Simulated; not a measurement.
# PtB (doublet): PBE, revPBE, r2SCAN, PBE0, B3LYP, wB97M-V, B2PLYP, RPA-PBE over vertical spin and charge gaps, def2-TZVPP, part 2 of 3

Earlier steps stand in the parts before.

### Step 14. PBE0, charge 1, singlet

in.yaml

```yaml
crystal:
  periodic: [false, false, false]
  atoms:
    - {symbol: Pt, position_ang: [0.000000, 0.000000, 0.000000]}
    - {symbol: B, position_ang: [0.000000, 0.000000, 1.757000]}
basis:
  gaussian: {orbitals: def2-TZVPP}
total_charge: 1
magnetization: {spin_polarized: true, initial_magnetization: 0}
hamiltonian: {xc: {name: PBE0}}
output: {orbitals: {seedname: orbitals}}
```

Launch:

```
> dft run in.yaml --threads 1 --pin off --events-out ev --progress --plain --max-ram 4096MiB --backend cpu
```

Log (excerpt; [...] marks lines left out):

```text
Functional definition: PBE0
  name "PBE0"
  cite "Adamo & Barone, J. Chem. Phys. 110, 6158 (1999) doi:10.1063/1.478522"
  cite "Perdew, Burke & Ernzerhof, Phys. Rev. Lett. 77, 3865 (1996) doi:10.1103/PhysRevLett.77.3865"
  parent pbe
[...]
572 factors; their error is unknown
[...]
mean field -3912.00558458 eV, -143.7635535808 hartree, gradient 6.5e-6 eV, S^2 0.000000; 2 other end points of the search recorded, 0 dependent functions left out
reference -3912.00560769 eV, -143.7635544298 hartree; 11, 11 occupied and 76, 76 virtual orbitals, 572 factors
Total energy: -3912.00560769 eV, -143.7635544298 hartree
```

Run time: 4.4 s. Hardware: 1 thread of AMD EPYC 7R13, shared host.

From the report: ⟨S²⟩ of the determinant 0.000 (pure singlet: 0.00).

From charge 0, doublet: +8.502 eV.

### Step 15. PBE0, charge 1, triplet

in.yaml, as its differences from that of step 14:

```diff
@@ -8,3 +8,3 @@
 total_charge: 1
-magnetization: {spin_polarized: true, initial_magnetization: 0}
+magnetization: {spin_polarized: true, initial_magnetization: 2}
 hamiltonian: {xc: {name: PBE0}}
```

Same command.

Log (excerpt; [...] marks lines left out):

```text
Functional definition: PBE0
  name "PBE0"
  cite "Adamo & Barone, J. Chem. Phys. 110, 6158 (1999) doi:10.1063/1.478522"
  cite "Perdew, Burke & Ernzerhof, Phys. Rev. Lett. 77, 3865 (1996) doi:10.1103/PhysRevLett.77.3865"
  parent pbe
[...]
572 factors; their error is unknown
[...]
mean field -3910.69695385 eV, -143.7154622885 hartree, gradient 5.9e-6 eV, S^2 2.006488; 2 other end points of the search recorded, 0 dependent functions left out
reference -3910.69698698 eV, -143.7154635059 hartree; 12, 10 occupied and 75, 77 virtual orbitals, 572 factors
Total energy: -3910.69698698 eV, -143.7154635059 hartree
```

Run time: 9 s. Hardware: 1 thread of AMD EPYC 7R13, shared host.

From the report: ⟨S²⟩ of the determinant 2.006 (pure triplet: 2.00).

From charge 0, doublet: +9.811 eV.

### Step 16. B3LYP, charge 0, doublet

in.yaml

```yaml
crystal:
  periodic: [false, false, false]
  atoms:
    - {symbol: Pt, position_ang: [0.000000, 0.000000, 0.000000]}
    - {symbol: B, position_ang: [0.000000, 0.000000, 1.757000]}
basis:
  gaussian: {orbitals: def2-TZVPP}
magnetization: {spin_polarized: true, initial_magnetization: 1}
hamiltonian: {xc: {name: B3LYP}}
```

The command is unchanged.

Log (excerpt; [...] marks lines left out):

```text
Functional definition: B3LYP
  name "B3LYP"
  cite "Stephens, Devlin, Chabalowski & Frisch, J. Phys. Chem. 98, 11623 (1994) doi:10.1021/j100096a001"
  cite "Becke, Phys. Rev. A 38, 3098 (1988) doi:10.1103/PhysRevA.38.3098"
  cite "Lee, Yang & Parr, Phys. Rev. B 37, 785 (1988) doi:10.1103/PhysRevB.37.785"
  cite "Vosko, Wilk & Nusair, Can. J. Phys. 58, 1200 (1980) doi:10.1139/p80-159"
[...]
572 factors; their error is unknown
[...]
mean field -3923.10004815 eV, -144.1712675968 hartree, gradient 2.9e-5 eV, S^2 0.761656; 0 other end points of the search recorded, 0 dependent functions left out
reference -3923.10022258 eV, -144.1712740071 hartree; 12, 11 occupied and 75, 76 virtual orbitals, 572 factors
Total energy: -3923.10022258 eV, -144.1712740071 hartree
```

Wall time 1.8 s (1 thread of AMD EPYC 7R13, shared host).

From the report: ⟨S²⟩ of the determinant 0.762 (pure doublet: 0.75).

### Step 17. B3LYP, charge 0, quartet

in.yaml, as its differences from that of step 16:

```diff
@@ -7,3 +7,3 @@
   gaussian: {orbitals: def2-TZVPP}
-magnetization: {spin_polarized: true, initial_magnetization: 1}
+magnetization: {spin_polarized: true, initial_magnetization: 3}
 hamiltonian: {xc: {name: B3LYP}}
```

The command is unchanged.

Log (excerpt; [...] marks lines left out):

```text
Functional definition: B3LYP
  name "B3LYP"
  cite "Stephens, Devlin, Chabalowski & Frisch, J. Phys. Chem. 98, 11623 (1994) doi:10.1021/j100096a001"
  cite "Becke, Phys. Rev. A 38, 3098 (1988) doi:10.1103/PhysRevA.38.3098"
  cite "Lee, Yang & Parr, Phys. Rev. B 37, 785 (1988) doi:10.1103/PhysRevB.37.785"
  cite "Vosko, Wilk & Nusair, Can. J. Phys. 58, 1200 (1980) doi:10.1139/p80-159"
[...]
572 factors; their error is unknown
[...]
mean field -3919.95017417 eV, -144.0555118629 hartree, gradient 1.8e-5 eV, S^2 3.761806; 7 other end points of the search recorded, 0 dependent functions left out
reference -3919.95034448 eV, -144.0555181218 hartree; 13, 10 occupied and 74, 77 virtual orbitals, 572 factors
Total energy: -3919.95034448 eV, -144.0555181218 hartree
```

Run time: 10 s. Hardware: 1 thread of AMD EPYC 7R13, shared host.

From the report: ⟨S²⟩ of the determinant 3.762 (pure quartet: 3.75).

From charge 0, doublet: +3.150 eV.

### Step 18. B3LYP, charge 1, singlet

in.yaml, as its differences from that of step 17:

```diff
@@ -7,3 +7,4 @@
   gaussian: {orbitals: def2-TZVPP}
-magnetization: {spin_polarized: true, initial_magnetization: 3}
+total_charge: 1
+magnetization: {spin_polarized: true, initial_magnetization: 0}
 hamiltonian: {xc: {name: B3LYP}}
```

Same command.

Log (excerpt; [...] marks lines left out):

```text
Functional definition: B3LYP
  name "B3LYP"
  cite "Stephens, Devlin, Chabalowski & Frisch, J. Phys. Chem. 98, 11623 (1994) doi:10.1021/j100096a001"
  cite "Becke, Phys. Rev. A 38, 3098 (1988) doi:10.1103/PhysRevA.38.3098"
  cite "Lee, Yang & Parr, Phys. Rev. B 37, 785 (1988) doi:10.1103/PhysRevB.37.785"
  cite "Vosko, Wilk & Nusair, Can. J. Phys. 58, 1200 (1980) doi:10.1139/p80-159"
[...]
572 factors; their error is unknown
[...]
mean field -3914.50080650 eV, -143.8552512950 hartree, gradient 1.3e-5 eV, S^2 0.000000; 2 other end points of the search recorded, 0 dependent functions left out
reference -3914.50098936 eV, -143.8552580147 hartree; 11, 11 occupied and 76, 76 virtual orbitals, 572 factors
Total energy: -3914.50098936 eV, -143.8552580147 hartree
```

It took 5.5 s on 1 thread of AMD EPYC 7R13, shared host.

From the report: ⟨S²⟩ of the determinant 0.000 (pure singlet: 0.00).

From charge 0, doublet: +8.599 eV.

### Step 19. B3LYP, charge 1, triplet

in.yaml, as its differences from that of step 18:

```diff
@@ -8,3 +8,3 @@
 total_charge: 1
-magnetization: {spin_polarized: true, initial_magnetization: 0}
+magnetization: {spin_polarized: true, initial_magnetization: 2}
 hamiltonian: {xc: {name: B3LYP}}
```

Same command.

Log (excerpt; [...] marks lines left out):

```text
Functional definition: B3LYP
  name "B3LYP"
  cite "Stephens, Devlin, Chabalowski & Frisch, J. Phys. Chem. 98, 11623 (1994) doi:10.1021/j100096a001"
  cite "Becke, Phys. Rev. A 38, 3098 (1988) doi:10.1103/PhysRevA.38.3098"
  cite "Lee, Yang & Parr, Phys. Rev. B 37, 785 (1988) doi:10.1103/PhysRevB.37.785"
  cite "Vosko, Wilk & Nusair, Can. J. Phys. 58, 1200 (1980) doi:10.1139/p80-159"
[...]
572 factors; their error is unknown
[...]
mean field -3913.13348001 eV, -143.8050029734 hartree, gradient 5.4e-6 eV, S^2 2.011904; 4 other end points of the search recorded, 0 dependent functions left out
reference -3913.13367350 eV, -143.8050100839 hartree; 12, 10 occupied and 75, 77 virtual orbitals, 572 factors
Total energy: -3913.13367350 eV, -143.8050100839 hartree
```

Wall time 9 s (1 thread of AMD EPYC 7R13, shared host).

From the report: ⟨S²⟩ of the determinant 2.012 (pure triplet: 2.00).

From charge 0, doublet: +9.967 eV.

### Step 20. wB97M-V, charge 0, doublet

in.yaml

```yaml
crystal:
  periodic: [false, false, false]
  atoms:
    - {symbol: Pt, position_ang: [0.000000, 0.000000, 0.000000]}
    - {symbol: B, position_ang: [0.000000, 0.000000, 1.757000]}
basis:
  gaussian: {orbitals: def2-TZVPP}
magnetization: {spin_polarized: true, initial_magnetization: 1}
hamiltonian: {xc: {name: wB97M-V}}
output: {forces: true, orbitals: {seedname: orbitals}}
```

The command is unchanged.

Log:

```text
Functional definition: wB97M-V
  name "wB97M-V"
  cite "Mardirossian & Head-Gordon, J. Chem. Phys. 144, 214110 (2016) doi:10.1063/1.4952647"
  cite "Becke, J. Chem. Phys. 107, 8554 (1997) doi:10.1063/1.475007"
  cite "Vydrov & Van Voorhis, J. Chem. Phys. 133, 244103 (2010) doi:10.1063/1.3521275"
  # Of w^i u^j: cxij and so on, Table III.
  parameter omega = 0.3/bohr
  parameter cx = 0.15
  parameter cx01 = 1.007
  parameter cx10 = 0.259
  parameter css00 = 0.443
  parameter css04 = -1.437
  parameter css10 = -4.535
  parameter css20 = -3.390
  parameter css43 = 4.278
  parameter cos00 = 1.000
  parameter cos10 = 1.358
  parameter cos20 = 2.924
  parameter cos21 = -8.812
  parameter cos60 = -1.390
  parameter cos61 = 9.142
  parameter b = 6.0
  parameter c = 0.01
  gx(w, u) = 1 - cx + cx01*u + cx10*w
  gss(w, u) = css00 + css04*u^4 + css10*w + css20*w^2 + css43*w^4*u^3
  gos(w, u) = cos00 + cos10*w + (cos20 + cos21*u)*w^2 + (cos60 + cos61*u)*w^6
  exchange = spin_sum(e_x_unif_sr(omega)*gx(b97_w, b97_u_x)) + cx*exact_x_sr(omega) + exact_x_lr(omega)
  correlation = spin_sum(e_c_pw_mod_same_spin*gss(b97_w, b97_u_same))
      + integral(e_c_pw_mod_opposite_spin*gos(b97_w_opposite, b97_u_opposite)) + vv10(b, c)
554 factors; their error is unknown
114 factors; integrals over basis functions are off by at most 4.2e-5 eV
mean field evaluation 1: about -3914.8272 eV, gradient 2.9e1 eV
mean field evaluation 2: about -3903.5598 eV, gradient 6.5e1 eV
mean field evaluation 4: about -3918.6842 eV, gradient 2.9e0 eV
mean field evaluation 8: about -3918.7426 eV, gradient 8.1e-2 eV
mean field evaluation 16: about -3918.7608 eV, gradient 1.3e-3 eV
mean field -3918.76077213 eV, -144.0118021445 hartree, gradient 5.6e-5 eV, S^2 0.763813; 0 other end points of the search recorded, 0 dependent functions left out
the calculation of the forces begins
reference -3918.76080636 eV, -144.0118034023 hartree; 12, 11 occupied and 75, 76 virtual orbitals, 554 factors
Total energy: -3918.76080636 eV, -144.0118034023 hartree
Atom 0 at     0.000000     0.000000     0.000000 Å, force     0.000000     0.000000    -0.037877 eV/Å
Atom 1 at     0.000000     0.000000     1.757000 Å, force    -0.000000    -0.000000     0.037877 eV/Å
Dipole moment:     0.000000    -0.000000    -0.306611 e Å
```

Run time: 7.5 s. Hardware: 1 thread of AMD EPYC 7R13, shared host; peak memory 0.26 GiB.

From the report: ⟨S²⟩ of the determinant 0.764 (pure doublet: 0.75).

### Step 21. wB97M-V, charge 0, quartet

in.yaml, as its differences from that of step 20:

```diff
@@ -7,3 +7,3 @@
   gaussian: {orbitals: def2-TZVPP}
-magnetization: {spin_polarized: true, initial_magnetization: 1}
+magnetization: {spin_polarized: true, initial_magnetization: 3}
 hamiltonian: {xc: {name: wB97M-V}}
```

The command is unchanged.

Log:

```text
Functional definition: wB97M-V
  name "wB97M-V"
  cite "Mardirossian & Head-Gordon, J. Chem. Phys. 144, 214110 (2016) doi:10.1063/1.4952647"
  cite "Becke, J. Chem. Phys. 107, 8554 (1997) doi:10.1063/1.475007"
  cite "Vydrov & Van Voorhis, J. Chem. Phys. 133, 244103 (2010) doi:10.1063/1.3521275"
  # Of w^i u^j: cxij and so on, Table III.
  parameter omega = 0.3/bohr
  parameter cx = 0.15
  parameter cx01 = 1.007
  parameter cx10 = 0.259
  parameter css00 = 0.443
  parameter css04 = -1.437
  parameter css10 = -4.535
  parameter css20 = -3.390
  parameter css43 = 4.278
  parameter cos00 = 1.000
  parameter cos10 = 1.358
  parameter cos20 = 2.924
  parameter cos21 = -8.812
  parameter cos60 = -1.390
  parameter cos61 = 9.142
  parameter b = 6.0
  parameter c = 0.01
  gx(w, u) = 1 - cx + cx01*u + cx10*w
  gss(w, u) = css00 + css04*u^4 + css10*w + css20*w^2 + css43*w^4*u^3
  gos(w, u) = cos00 + cos10*w + (cos20 + cos21*u)*w^2 + (cos60 + cos61*u)*w^6
  exchange = spin_sum(e_x_unif_sr(omega)*gx(b97_w, b97_u_x)) + cx*exact_x_sr(omega) + exact_x_lr(omega)
  correlation = spin_sum(e_c_pw_mod_same_spin*gss(b97_w, b97_u_same))
      + integral(e_c_pw_mod_opposite_spin*gos(b97_w_opposite, b97_u_opposite)) + vv10(b, c)
554 factors; their error is unknown
114 factors; integrals over basis functions are off by at most 4.2e-5 eV
mean field evaluation 1: about -3914.6605 eV, gradient 1.5e1 eV
mean field evaluation 2: about -3914.9705 eV, gradient 1.3e1 eV
mean field evaluation 4: about -3915.5518 eV, gradient 1.4e0 eV
mean field evaluation 8: about -3915.5742 eV, gradient 6.4e-2 eV
mean field evaluation 16: about -3915.5893 eV, gradient 8.7e-4 eV
mean field evaluation 32: about -3915.6315 eV, gradient 2.6e-5 eV
mean field -3915.63154582 eV, -143.8968051983 hartree, gradient 5.8e-7 eV, S^2 3.766498; 6 other end points of the search recorded, 0 dependent functions left out
the calculation of the forces begins
reference -3915.63157682 eV, -143.8968063379 hartree; 13, 10 occupied and 74, 77 virtual orbitals, 554 factors
Total energy: -3915.63157682 eV, -143.8968063379 hartree
Atom 0 at     0.000000     0.000000     0.000000 Å, force     0.000000     0.000000    -3.331886 eV/Å
Atom 1 at     0.000000     0.000000     1.757000 Å, force    -0.000000    -0.000000     3.331886 eV/Å
Dipole moment:     0.000000    -0.000000    -0.373327 e Å
```

Run time: 38 s. Hardware: 1 thread of AMD EPYC 7R13, shared host; peak memory 0.3 GiB.

From the report: ⟨S²⟩ of the determinant 3.766 (pure quartet: 3.75).

From charge 0, doublet: +3.129 eV.

### Step 22. wB97M-V, charge 1, singlet

in.yaml

```yaml
crystal:
  periodic: [false, false, false]
  atoms:
    - {symbol: Pt, position_ang: [0.000000, 0.000000, 0.000000]}
    - {symbol: B, position_ang: [0.000000, 0.000000, 1.757000]}
basis:
  gaussian: {orbitals: def2-TZVPP}
total_charge: 1
magnetization: {spin_polarized: true, initial_magnetization: 0}
hamiltonian: {xc: {name: wB97M-V}}
output: {orbitals: {seedname: orbitals}}
```

The command is unchanged.

Log (excerpt; [...] marks lines left out):

```text
Functional definition: wB97M-V
  name "wB97M-V"
  cite "Mardirossian & Head-Gordon, J. Chem. Phys. 144, 214110 (2016) doi:10.1063/1.4952647"
  cite "Becke, J. Chem. Phys. 107, 8554 (1997) doi:10.1063/1.475007"
  cite "Vydrov & Van Voorhis, J. Chem. Phys. 133, 244103 (2010) doi:10.1063/1.3521275"
  # Of w^i u^j: cxij and so on, Table III.
[...]
  gx(w, u) = 1 - cx + cx01*u + cx10*w
[...]
      + integral(e_c_pw_mod_opposite_spin*gos(b97_w_opposite, b97_u_opposite)) + vv10(b, c)
554 factors; their error is unknown
114 factors; integrals over basis functions are off by at most 4.2e-5 eV
[...]
mean field -3910.65292605 eV, -143.7138442965 hartree, gradient 2.0e-5 eV, S^2 0.000000; 2 other end points of the search recorded, 0 dependent functions left out
reference -3910.65296239 eV, -143.7138456320 hartree; 11, 11 occupied and 76, 76 virtual orbitals, 554 factors
Total energy: -3910.65296239 eV, -143.7138456320 hartree
```

Wall time 17 s (1 thread of AMD EPYC 7R13, shared host); peak memory 0.3 GiB.

From the report: ⟨S²⟩ of the determinant 0.000 (pure singlet: 0.00).

From charge 0, doublet: +8.108 eV.

### Step 23. wB97M-V, charge 1, triplet

in.yaml, as its differences from that of step 22:

```diff
@@ -8,3 +8,3 @@
 total_charge: 1
-magnetization: {spin_polarized: true, initial_magnetization: 0}
+magnetization: {spin_polarized: true, initial_magnetization: 2}
 hamiltonian: {xc: {name: wB97M-V}}
```

Same command.

Log (excerpt; [...] marks lines left out):

```text
Functional definition: wB97M-V
  name "wB97M-V"
  cite "Mardirossian & Head-Gordon, J. Chem. Phys. 144, 214110 (2016) doi:10.1063/1.4952647"
  cite "Becke, J. Chem. Phys. 107, 8554 (1997) doi:10.1063/1.475007"
  cite "Vydrov & Van Voorhis, J. Chem. Phys. 133, 244103 (2010) doi:10.1063/1.3521275"
  # Of w^i u^j: cxij and so on, Table III.
[...]
  gx(w, u) = 1 - cx + cx01*u + cx10*w
[...]
      + integral(e_c_pw_mod_opposite_spin*gos(b97_w_opposite, b97_u_opposite)) + vv10(b, c)
554 factors; their error is unknown
114 factors; integrals over basis functions are off by at most 4.2e-5 eV
[...]
mean field -3909.05026165 eV, -143.6549474661 hartree, gradient 6.9e-6 eV, S^2 2.012555; 4 other end points of the search recorded, 0 dependent functions left out
reference -3909.05030314 eV, -143.6549489910 hartree; 12, 10 occupied and 75, 77 virtual orbitals, 554 factors
Total energy: -3909.05030314 eV, -143.6549489910 hartree
```

Wall time 27 s (1 thread of AMD EPYC 7R13, shared host); peak memory 0.3 GiB.

From the report: ⟨S²⟩ of the determinant 2.013 (pure triplet: 2.00).

From charge 0, doublet: +9.711 eV.

(Part 2 of 3 ends here.)
